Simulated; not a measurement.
# NaBr (singlet): PBE0, B3LYP over a scan of the distance Br1–Na2, cc-pVDZ

How well do these functionals follow the top wave-function level for NaBr (singlet) over a scan of the distance Br1–Na2?

Program: an electronic-structure code, Gaussian basis. Level of theory: cc-pVDZ, all electrons in the functionals. These are calculated values, not measurements.

To be run: PBE0, B3LYP, at 1.969 Å; 2.255 Å; 2.507 Å; 2.790 Å; 3.129 Å; 3.530 Å; 4.043 Å; 4.543 Å; 5.442 Å; 6.887 Å; 8.528 Å.

54 further runs of the same task are left out: 33 for a known fault of the program, 19 that didn't finish, 2 set aside as unsound or not needed. Runs told in other sessions of the task aren't counted.

**1. The system**

The geometry derives from a PBE0/def2-TZVP stationary point (not a proven minimum). One bond is set to the value named and the two fragments are kept rigid. No spin-orbit coupling is included. The filled d shell of Br may be among the frozen orbitals whatever the setting's name suggests.

2 atoms, charge 0, spin multiplicity 1.

Atoms are counted from 1 here; the program's logs count them from 0.

Bond lengths: Br1–Na2 2.507 Å.

No dispersion term is added. B3LYP takes the VWN-RPA correlation.

The geometry shown and the zero of energy belong to the point 2.507 Å. The yardstick, RCCSDTQ, and other wave-function levels (R restricted, U unrestricted, valence and pair active spaces) come from earlier runs.

**2. PBE0, 1.969 Å**

Contents of in.yaml:

```yaml
crystal:
  periodic: [false, false, false]
  atoms:
    - {symbol: Br, position_ang: [0.000000, 0.000000, 0.000000]}
    - {symbol: Na, position_ang: [0.000000, 0.000000, 1.969000]}
basis:
  gaussian: {orbitals: cc-pVDZ}
hamiltonian: {xc: {name: PBE0}}
output: {orbitals: {seedname: orbitals}}
```

Run with:

```
$ dft run in.yaml --threads 1 --pin off --events-out ev --progress --plain --max-ram 2393MiB
```

What it wrote:

```text
Functional definition: PBE0
  name "PBE0"
  cite "Adamo & Barone, J. Chem. Phys. 110, 6158 (1999) doi:10.1063/1.478522"
  cite "Perdew, Burke & Ernzerhof, Phys. Rev. Lett. 77, 3865 (1996) doi:10.1103/PhysRevLett.77.3865"
  parent pbe
  parameter a = 0.25
  parameter kappa = 0.804
  parameter beta = 0.06672455060314922
  exchange = (1 - a)*pbe_x(kappa = kappa, mu = beta*pi^2/3) + a*exact_x
  correlation = pbe_c(beta = beta)
485 factors; integrals over basis functions are off by at most 2.8e-4 eV
mean field evaluation 1: about -74450.0450 eV, gradient 1.7e1 eV
mean field evaluation 2: about -74450.1650 eV, gradient 1.8e1 eV
mean field evaluation 4: about -74451.0965 eV, gradient 6.2e-1 eV
mean field evaluation 8: about -74451.1089 eV, gradient 1.1e-2 eV
mean field -74451.10889696 eV, -2736.0277871893 hartree, gradient 9.3e-6 eV, S^2 0.000000; 0 other end points of the search recorded, 0 dependent functions left out
reference -74451.10894861 eV, -2736.0277890871 hartree; 23, 23 occupied and 22, 22 virtual orbitals, 485 factors
Total energy: -74451.10894861 eV, -2736.0277890871 hartree
```

Run time: 0.9 s. Hardware: 1 thread of INTEL XEON PLATINUM 8581C at 2.10GHz, shared host.

**3. PBE0, 2.255 Å**

in.yaml: that of step 2 with these lines changed.

```diff
@@ -4,3 +4,3 @@
     - {symbol: Br, position_ang: [0.000000, 0.000000, 0.000000]}
-    - {symbol: Na, position_ang: [0.000000, 0.000000, 1.969000]}
+    - {symbol: Na, position_ang: [0.000000, 0.000000, 2.255000]}
 basis:
```

The command is unchanged.

What it wrote:

```text
Functional definition: PBE0
  name "PBE0"
  cite "Adamo & Barone, J. Chem. Phys. 110, 6158 (1999) doi:10.1063/1.478522"
  cite "Perdew, Burke & Ernzerhof, Phys. Rev. Lett. 77, 3865 (1996) doi:10.1103/PhysRevLett.77.3865"
  parent pbe
  parameter a = 0.25
  parameter kappa = 0.804
  parameter beta = 0.06672455060314922
  exchange = (1 - a)*pbe_x(kappa = kappa, mu = beta*pi^2/3) + a*exact_x
  correlation = pbe_c(beta = beta)
483 factors; integrals over basis functions are off by at most 2.5e-4 eV
mean field evaluation 1: about -74451.6543 eV, gradient 1.6e1 eV
mean field evaluation 2: about -74451.7178 eV, gradient 1.8e1 eV
mean field evaluation 4: about -74452.6382 eV, gradient 6.8e-1 eV
mean field evaluation 8: about -74452.6472 eV, gradient 1.5e-2 eV
mean field -74452.64722408 eV, -2736.0843196682 hartree, gradient 9.2e-6 eV, S^2 0.000000; 0 other end points of the search recorded, 0 dependent functions left out
reference -74452.64727539 eV, -2736.0843215537 hartree; 23, 23 occupied and 22, 22 virtual orbitals, 483 factors
Total energy: -74452.64727539 eV, -2736.0843215537 hartree
```

Wall time 0.96 s (1 thread of INTEL XEON PLATINUM 8581C at 2.10GHz, shared host).

**4. PBE0, 2.507 Å**

in.yaml: that of step 3 with these lines changed.

```diff
@@ -4,3 +4,3 @@
     - {symbol: Br, position_ang: [0.000000, 0.000000, 0.000000]}
-    - {symbol: Na, position_ang: [0.000000, 0.000000, 2.255000]}
+    - {symbol: Na, position_ang: [0.000000, 0.000000, 2.506800]}
 basis:
```

The command is unchanged.

What it wrote:

```text
Functional definition: PBE0
  name "PBE0"
  cite "Adamo & Barone, J. Chem. Phys. 110, 6158 (1999) doi:10.1063/1.478522"
  cite "Perdew, Burke & Ernzerhof, Phys. Rev. Lett. 77, 3865 (1996) doi:10.1103/PhysRevLett.77.3865"
  parent pbe
  parameter a = 0.25
  parameter kappa = 0.804
  parameter beta = 0.06672455060314922
  exchange = (1 - a)*pbe_x(kappa = kappa, mu = beta*pi^2/3) + a*exact_x
  correlation = pbe_c(beta = beta)
482 factors; integrals over basis functions are off by at most 2.3e-4 eV
mean field evaluation 1: about -74451.9114 eV, gradient 1.6e1 eV
mean field evaluation 2: about -74451.8271 eV, gradient 1.9e1 eV
mean field evaluation 4: about -74452.9125 eV, gradient 7.0e-1 eV
mean field evaluation 8: about -74452.9188 eV, gradient 9.8e-4 eV
mean field -74452.91883369 eV, -2736.0943011371 hartree, gradient 1.4e-5 eV, S^2 0.000000; 0 other end points of the search recorded, 0 dependent functions left out
reference -74452.91888238 eV, -2736.0943029264 hartree; 23, 23 occupied and 22, 22 virtual orbitals, 482 factors
Total energy: -74452.91888238 eV, -2736.0943029264 hartree
```

Wall time 0.93 s (1 thread of INTEL XEON PLATINUM 8581C at 2.10GHz, shared host).

**5. PBE0, 2.790 Å**

in.yaml: that of step 4 with these lines changed.

```diff
@@ -4,3 +4,3 @@
     - {symbol: Br, position_ang: [0.000000, 0.000000, 0.000000]}
-    - {symbol: Na, position_ang: [0.000000, 0.000000, 2.506800]}
+    - {symbol: Na, position_ang: [0.000000, 0.000000, 2.790000]}
 basis:
```

Launched as before.

What it wrote:

```text
Functional definition: PBE0
  name "PBE0"
  cite "Adamo & Barone, J. Chem. Phys. 110, 6158 (1999) doi:10.1063/1.478522"
  cite "Perdew, Burke & Ernzerhof, Phys. Rev. Lett. 77, 3865 (1996) doi:10.1103/PhysRevLett.77.3865"
  parent pbe
  parameter a = 0.25
  parameter kappa = 0.804
  parameter beta = 0.06672455060314922
  exchange = (1 - a)*pbe_x(kappa = kappa, mu = beta*pi^2/3) + a*exact_x
  correlation = pbe_c(beta = beta)
482 factors; integrals over basis functions are off by at most 2.8e-4 eV
mean field evaluation 1: about -74451.6808 eV, gradient 1.6e1 eV
mean field evaluation 2: about -74451.2702 eV, gradient 2.1e1 eV
mean field evaluation 4: about -74452.7557 eV, gradient 7.2e-1 eV
mean field evaluation 8: about -74452.7634 eV, gradient 1.4e-3 eV
mean field -74452.76343734 eV, -2736.0885904265 hartree, gradient 4.5e-5 eV, S^2 0.000000; 0 other end points of the search recorded, 0 dependent functions left out
reference -74452.76348334 eV, -2736.0885921170 hartree; 23, 23 occupied and 22, 22 virtual orbitals, 482 factors
Total energy: -74452.76348334 eV, -2736.0885921170 hartree
```

It took 0.87 s on 1 thread of INTEL XEON PLATINUM 8581C at 2.10GHz, shared host.

From 2.507 Å: +3.6 kcal/mol.

**6. PBE0, 3.129 Å**

Contents of in.yaml:

```yaml
crystal:
  periodic: [false, false, false]
  atoms:
    - {symbol: Br, position_ang: [0.000000, 0.000000, 0.000000]}
    - {symbol: Na, position_ang: [0.000000, 0.000000, 3.129000]}
basis:
  gaussian: {orbitals: cc-pVDZ}
hamiltonian: {xc: {name: PBE0}}
output: {forces: true, orbitals: {seedname: orbitals}}
```

Same command.

What it wrote, cut to the lines that bear on the results:

```text
Functional definition: PBE0
  name "PBE0"
  cite "Adamo & Barone, J. Chem. Phys. 110, 6158 (1999) doi:10.1063/1.478522"
  cite "Perdew, Burke & Ernzerhof, Phys. Rev. Lett. 77, 3865 (1996) doi:10.1103/PhysRevLett.77.3865"
  parent pbe
[...]
482 factors; integrals over basis functions are off by at most 2.9e-4 eV
[...]
mean field -74452.35145223 eV, -2736.0734502530 hartree, gradient 7.0e-5 eV, S^2 0.000000; 0 other end points of the search recorded, 0 dependent functions left out
[...]
reference -74452.35149587 eV, -2736.0734518569 hartree; 23, 23 occupied and 22, 22 virtual orbitals, 482 factors
Total energy: -74452.35149587 eV, -2736.0734518569 hartree
Atom 0 at     0.000000     0.000000     0.000000 Å, force    -0.000000     0.000000     1.347380 eV/Å
Atom 1 at     0.000000     0.000000     3.129000 Å, force     0.000000     0.000000    -1.347380 eV/Å
Dipole moment:     0.000000    -0.000000     2.324403 e Å
```

Run time: 1.1 s. Hardware: 1 thread of INTEL XEON PLATINUM 8581C at 2.10GHz, shared host.

From 2.507 Å: +13.1 kcal/mol.

**7. PBE0, 3.530 Å**

Contents of in.yaml:

```yaml
crystal:
  periodic: [false, false, false]
  atoms:
    - {symbol: Br, position_ang: [0.000000, 0.000000, 0.000000]}
    - {symbol: Na, position_ang: [0.000000, 0.000000, 3.530000]}
basis:
  gaussian: {orbitals: cc-pVDZ}
hamiltonian: {xc: {name: PBE0}}
output: {orbitals: {seedname: orbitals}}
```

Same command.

What it wrote:

```text
Functional definition: PBE0
  name "PBE0"
  cite "Adamo & Barone, J. Chem. Phys. 110, 6158 (1999) doi:10.1063/1.478522"
  cite "Perdew, Burke & Ernzerhof, Phys. Rev. Lett. 77, 3865 (1996) doi:10.1103/PhysRevLett.77.3865"
  parent pbe
  parameter a = 0.25
  parameter kappa = 0.804
  parameter beta = 0.06672455060314922
  exchange = (1 - a)*pbe_x(kappa = kappa, mu = beta*pi^2/3) + a*exact_x
  correlation = pbe_c(beta = beta)
482 factors; integrals over basis functions are off by at most 3.5e-4 eV
mean field evaluation 1: about -74450.4695 eV, gradient 1.7e1 eV
mean field evaluation 2: about -74444.1945 eV, gradient 4.1e1 eV
mean field evaluation 4: about -74451.8011 eV, gradient 9.7e-1 eV
mean field evaluation 8: about -74451.8084 eV, gradient 1.8e-3 eV
mean field -74451.80843536 eV, -2736.0534947511 hartree, gradient 5.6e-5 eV, S^2 0.000000; 0 other end points of the search recorded, 0 dependent functions left out
reference -74451.80847612 eV, -2736.0534962489 hartree; 23, 23 occupied and 22, 22 virtual orbitals, 482 factors
Total energy: -74451.80847612 eV, -2736.0534962489 hartree
```

Wall time 0.84 s (1 thread of INTEL XEON PLATINUM 8581C at 2.10GHz, shared host).

From 2.507 Å: +25.6 kcal/mol.

The fields below are evaluated on a grid from the run's orbitals.

Frontier orbitals at PBE0/cc-pVDZ, with the share of their density that lies nearest to each atom:

| orbital | energy (eV) | lies on |
| --- | --- | --- |
| HOMO-1 | -5.06 | Br1 99 % |
| HOMO | -5.06 | Br1 99 % |
| LUMO | -2.62 | Na2 93 %; Br1 7 % |

ELF in a plane through or near 2 of the atoms.

Values, 10 rows by 14 columns:
```
0.00 0.00 0.00 0.02 0.03 0.02 0.01 0.01 0.01 0.00 0.00 0.00 0.00 0.00
0.00 0.00 0.11 0.30 0.39 0.31 0.18 0.17 0.09 0.02 0.00 0.00 0.00 0.00
0.00 0.03 0.34 0.60 0.70 0.61 0.43 0.42 0.08 0.01 0.00 0.00 0.00 0.00
0.00 0.14 0.60 0.82 0.79 0.81 0.66 0.57 0.01 0.12 0.18 0.01 0.00 0.00
0.01 0.22 0.72 0.56 0.47 0.42 0.76 0.53 0.08 0.81 0.82 0.14 0.00 0.00
0.01 0.24 0.74 0.41 0.52 0.31 0.77 0.50 0.16 0.76 0.69 0.21 0.00 0.00
0.00 0.19 0.68 0.77 0.35 0.69 0.73 0.56 0.02 0.54 0.58 0.05 0.00 0.00
0.00 0.08 0.48 0.75 0.82 0.75 0.56 0.53 0.02 0.01 0.02 0.00 0.00 0.00
0.00 0.02 0.26 0.51 0.61 0.51 0.34 0.34 0.10 0.01 0.00 0.00 0.00 0.00
0.00 0.00 0.02 0.10 0.16 0.11 0.05 0.05 0.03 0.01 0.00 0.00 0.00 0.00
```
The map spans 8.7 Å across and 5.2 Å up, centred on the molecule. Atoms in the plane (x, y in Å): Br1 (-1.8, 0.0), Na2 (1.8, 0.0).

On the surface of density 0.002 e/bohr³ the electrostatic potential runs from -2.60 V near Br1 to 7.46 V near Na2.

**8. PBE0, 4.043 Å**

Contents of in.yaml:

```yaml
crystal:
  periodic: [false, false, false]
  atoms:
    - {symbol: Br, position_ang: [0.000000, 0.000000, 0.000000]}
    - {symbol: Na, position_ang: [0.000000, 0.000000, 4.043000]}
basis:
  gaussian: {orbitals: cc-pVDZ}
hamiltonian: {xc: {name: PBE0}}
output: {forces: true, orbitals: {seedname: orbitals}}
```

Same command.

What it wrote, cut to the lines that bear on the results:

```text
Functional definition: PBE0
  name "PBE0"
  cite "Adamo & Barone, J. Chem. Phys. 110, 6158 (1999) doi:10.1063/1.478522"
  cite "Perdew, Burke & Ernzerhof, Phys. Rev. Lett. 77, 3865 (1996) doi:10.1103/PhysRevLett.77.3865"
  parent pbe
[...]
482 factors; integrals over basis functions are off by at most 3.8e-4 eV
[...]
mean field -74451.18901980 eV, -2736.0307316494 hartree, gradient 8.0e-6 eV, S^2 0.000000; 0 other end points of the search recorded, 0 dependent functions left out
[...]
reference -74451.18905846 eV, -2736.0307330699 hartree; 23, 23 occupied and 22, 22 virtual orbitals, 482 factors
Total energy: -74451.18905846 eV, -2736.0307330699 hartree
Atom 0 at     0.000000     0.000000     0.000000 Å, force     0.000000    -0.000000     1.084639 eV/Å
Atom 1 at     0.000000     0.000000     4.043000 Å, force     0.000000     0.000000    -1.084639 eV/Å
Dipole moment:    -0.000000    -0.000000     3.039659 e Å
```

Run time: 1.1 s. Hardware: 1 thread of INTEL XEON PLATINUM 8581C at 2.10GHz, shared host.

From 2.507 Å: +39.9 kcal/mol.

**9. PBE0, 4.543 Å**

Contents of in.yaml:

```yaml
crystal:
  periodic: [false, false, false]
  atoms:
    - {symbol: Br, position_ang: [0.000000, 0.000000, 0.000000]}
    - {symbol: Na, position_ang: [0.000000, 0.000000, 4.543000]}
basis:
  gaussian: {orbitals: cc-pVDZ}
hamiltonian: {xc: {name: PBE0}}
output: {orbitals: {seedname: orbitals}}
```

The command is unchanged.

What it wrote:

```text
Functional definition: PBE0
  name "PBE0"
  cite "Adamo & Barone, J. Chem. Phys. 110, 6158 (1999) doi:10.1063/1.478522"
  cite "Perdew, Burke & Ernzerhof, Phys. Rev. Lett. 77, 3865 (1996) doi:10.1103/PhysRevLett.77.3865"
  parent pbe
  parameter a = 0.25
  parameter kappa = 0.804
  parameter beta = 0.06672455060314922
  exchange = (1 - a)*pbe_x(kappa = kappa, mu = beta*pi^2/3) + a*exact_x
  correlation = pbe_c(beta = beta)
482 factors; integrals over basis functions are off by at most 4.2e-4 eV
mean field evaluation 1: about -74449.2002 eV, gradient 1.8e1 eV
mean field evaluation 2: about -74414.3002 eV, gradient 7.5e1 eV
mean field evaluation 4: about -74450.1859 eV, gradient 9.4e0 eV
mean field evaluation 8: about -74450.7067 eV, gradient 7.0e-1 eV
mean field evaluation 16: about -74450.7093 eV, gradient 4.6e-5 eV
mean field -74450.70928688 eV, -2736.0131017895 hartree, gradient 4.6e-5 eV, S^2 0.000000; 1 other end points of the search recorded, 0 dependent functions left out
reference -74450.70932534 eV, -2736.0131032030 hartree; 23, 23 occupied and 22, 22 virtual orbitals, 482 factors
Total energy: -74450.70932534 eV, -2736.0131032030 hartree
```

Wall time 1.1 s (1 thread of INTEL XEON PLATINUM 8581C at 2.10GHz, shared host).

From 2.507 Å: +51.0 kcal/mol.

**10. PBE0, 5.442 Å**

Contents of in.yaml:

```yaml
crystal:
  periodic: [false, false, false]
  atoms:
    - {symbol: Br, position_ang: [0.000000, 0.000000, 0.000000]}
    - {symbol: Na, position_ang: [0.000000, 0.000000, 5.442000]}
basis:
  gaussian: {orbitals: cc-pVDZ}
magnetization: {spin_polarized: true, initial_magnetization: 0}
hamiltonian: {xc: {name: PBE0}}
output: {forces: true, orbitals: {seedname: orbitals}}
```

Launched as before.

What it wrote, cut to the lines that bear on the results:

```text
Functional definition: PBE0
  name "PBE0"
  cite "Adamo & Barone, J. Chem. Phys. 110, 6158 (1999) doi:10.1063/1.478522"
  cite "Perdew, Burke & Ernzerhof, Phys. Rev. Lett. 77, 3865 (1996) doi:10.1103/PhysRevLett.77.3865"
  parent pbe
[...]
482 factors; integrals over basis functions are off by at most 3.1e-4 eV
[...]
mean field -74450.24696619 eV, -2735.9961118175 hartree, gradient 9.1e-8 eV, S^2 0.381079; 11 other end points of the search recorded, 0 dependent functions left out
[...]
reference -74450.24700436 eV, -2735.9961132205 hartree; 23, 23 occupied and 22, 22 virtual orbitals, 482 factors
Total energy: -74450.24700436 eV, -2735.9961132205 hartree
Atom 0 at     0.000000     0.000000     0.000000 Å, force    -0.000000     0.000000     0.345012 eV/Å
Atom 1 at     0.000000     0.000000     5.442000 Å, force    -0.000000    -0.000000    -0.345012 eV/Å
Dipole moment:     0.000000     0.000000     3.041899 e Å
```

Wall time 10 s (1 thread of INTEL XEON PLATINUM 8581C at 2.10GHz, shared host).

From the report: ⟨S²⟩ of the determinant 0.381 (pure singlet: 0.00).

From 2.507 Å: +61.6 kcal/mol.

**11. PBE0, 6.887 Å**

in.yaml: that of step 10 with these lines changed.

```diff
@@ -4,3 +4,3 @@
     - {symbol: Br, position_ang: [0.000000, 0.000000, 0.000000]}
-    - {symbol: Na, position_ang: [0.000000, 0.000000, 5.442000]}
+    - {symbol: Na, position_ang: [0.000000, 0.000000, 6.887000]}
 basis:
```

Same command.

What it wrote, cut to the lines that bear on the results:

```text
Functional definition: PBE0
  name "PBE0"
  cite "Adamo & Barone, J. Chem. Phys. 110, 6158 (1999) doi:10.1063/1.478522"
  cite "Perdew, Burke & Ernzerhof, Phys. Rev. Lett. 77, 3865 (1996) doi:10.1103/PhysRevLett.77.3865"
  parent pbe
[...]
484 factors; integrals over basis functions are off by at most 2.4e-4 eV
[...]
mean field -74449.94598665 eV, -2735.9850510236 hartree, gradient 1.7e-10 eV, S^2 0.532126; 9 other end points of the search recorded, 0 dependent functions left out
[...]
reference -74449.94602474 eV, -2735.9850524233 hartree; 23, 23 occupied and 22, 22 virtual orbitals, 484 factors
Total energy: -74449.94602474 eV, -2735.9850524233 hartree
Atom 0 at     0.000000     0.000000     0.000000 Å, force    -0.000000    -0.000000     0.122067 eV/Å
Atom 1 at     0.000000     0.000000     6.887000 Å, force     0.000000     0.000000    -0.122067 eV/Å
Dipole moment:    -0.000000    -0.000000     3.116281 e Å
```

Run time: 11 s. Hardware: 1 thread of INTEL XEON PLATINUM 8581C at 2.10GHz, shared host.

From the report: ⟨S²⟩ of the determinant 0.532 (pure singlet: 0.00). The determinant of PBE0 (⟨S²⟩ 0.53) is far from a pure spin state, so its energy mixes those of several spin states; that is harmless only where they are near-degenerate.

From 2.507 Å: +68.6 kcal/mol.

**12. PBE0, 8.528 Å**

in.yaml: that of step 11 with these lines changed.

```diff
@@ -4,3 +4,3 @@
     - {symbol: Br, position_ang: [0.000000, 0.000000, 0.000000]}
-    - {symbol: Na, position_ang: [0.000000, 0.000000, 6.887000]}
+    - {symbol: Na, position_ang: [0.000000, 0.000000, 8.528000]}
 basis:
```

Same command.

What it wrote, cut to the lines that bear on the results:

```text
Functional definition: PBE0
  name "PBE0"
  cite "Adamo & Barone, J. Chem. Phys. 110, 6158 (1999) doi:10.1063/1.478522"
  cite "Perdew, Burke & Ernzerhof, Phys. Rev. Lett. 77, 3865 (1996) doi:10.1103/PhysRevLett.77.3865"
  parent pbe
[...]
485 factors; integrals over basis functions are off by at most 8.5e-5 eV
[...]
mean field -74449.81684794 eV, -2735.9803052636 hartree, gradient 7.3e-9 eV, S^2 0.598126; 16 other end points of the search recorded, 0 dependent functions left out
[...]
reference -74449.81688873 eV, -2735.9803067624 hartree; 23, 23 occupied and 22, 22 virtual orbitals, 485 factors
Total energy: -74449.81688873 eV, -2735.9803067624 hartree
Atom 0 at     0.000000     0.000000     0.000000 Å, force     0.000000     0.000000     0.050212 eV/Å
Atom 1 at     0.000000     0.000000     8.528000 Å, force    -0.000000    -0.000000    -0.050212 eV/Å
Dipole moment:    -0.002880    -0.002485     3.366268 e Å
```

Run time: 18 s. Hardware: 1 thread of INTEL XEON PLATINUM 8581C at 2.10GHz, shared host.

From the report: ⟨S²⟩ of the determinant 0.598 (pure singlet: 0.00). The determinant of PBE0 (⟨S²⟩ 0.60) is far from a pure spin state, so its energy mixes those of several spin states; that is harmless only where they are near-degenerate.

From 2.507 Å: +71.5 kcal/mol.

**13. B3LYP, 1.969 Å**

Contents of in.yaml:

```yaml
crystal:
  periodic: [false, false, false]
  atoms:
    - {symbol: Br, position_ang: [0.000000, 0.000000, 0.000000]}
    - {symbol: Na, position_ang: [0.000000, 0.000000, 1.969000]}
basis:
  gaussian: {orbitals: cc-pVDZ}
hamiltonian: {xc: {name: B3LYP}}
```

The command is unchanged.

What it wrote, cut to the lines that bear on the results:

```text
Functional definition: B3LYP
  name "B3LYP"
  cite "Stephens, Devlin, Chabalowski & Frisch, J. Phys. Chem. 98, 11623 (1994) doi:10.1021/j100096a001"
  cite "Becke, Phys. Rev. A 38, 3098 (1988) doi:10.1103/PhysRevA.38.3098"
  cite "Lee, Yang & Parr, Phys. Rev. B 37, 785 (1988) doi:10.1103/PhysRevB.37.785"
  cite "Vosko, Wilk & Nusair, Can. J. Phys. 58, 1200 (1980) doi:10.1139/p80-159"
[...]
485 factors; integrals over basis functions are off by at most 2.8e-4 eV
[...]
mean field -74463.12616045 eV, -2736.4694134768 hartree, gradient 2.3e-5 eV, S^2 0.000000; 0 other end points of the search recorded, 0 dependent functions left out
reference -74463.12639156 eV, -2736.4694219699 hartree; 23, 23 occupied and 22, 22 virtual orbitals, 485 factors
Total energy: -74463.12639156 eV, -2736.4694219699 hartree
```

Wall time 0.94 s (1 thread of INTEL XEON PLATINUM 8581C at 2.10GHz, shared host).

**14. B3LYP, 2.255 Å**

Contents of in.yaml:

```yaml
crystal:
  periodic: [false, false, false]
  atoms:
    - {symbol: Br, position_ang: [0.000000, 0.000000, 0.000000]}
    - {symbol: Na, position_ang: [0.000000, 0.000000, 2.255000]}
basis:
  gaussian: {orbitals: cc-pVDZ}
hamiltonian: {xc: {name: B3LYP}}
```

Same command.

What it wrote, cut to the lines that bear on the results:

```text
Functional definition: B3LYP
  name "B3LYP"
  cite "Stephens, Devlin, Chabalowski & Frisch, J. Phys. Chem. 98, 11623 (1994) doi:10.1021/j100096a001"
  cite "Becke, Phys. Rev. A 38, 3098 (1988) doi:10.1103/PhysRevA.38.3098"
  cite "Lee, Yang & Parr, Phys. Rev. B 37, 785 (1988) doi:10.1103/PhysRevB.37.785"
  cite "Vosko, Wilk & Nusair, Can. J. Phys. 58, 1200 (1980) doi:10.1139/p80-159"
[...]
483 factors; integrals over basis functions are off by at most 2.5e-4 eV
[...]
mean field -74464.66464288 eV, -2736.5259516633 hartree, gradient 1.7e-5 eV, S^2 0.000000; 0 other end points of the search recorded, 0 dependent functions left out
reference -74464.66487229 eV, -2736.5259600938 hartree; 23, 23 occupied and 22, 22 virtual orbitals, 483 factors
Total energy: -74464.66487229 eV, -2736.5259600938 hartree
```

It took 0.87 s on 1 thread of INTEL XEON PLATINUM 8581C at 2.10GHz, shared host.

[end of part 1 of 2]

Hardware for the timed runs behind this: one thread of Intel Xeon Platinum 8581C. The machines were shared, and the program was a development build.
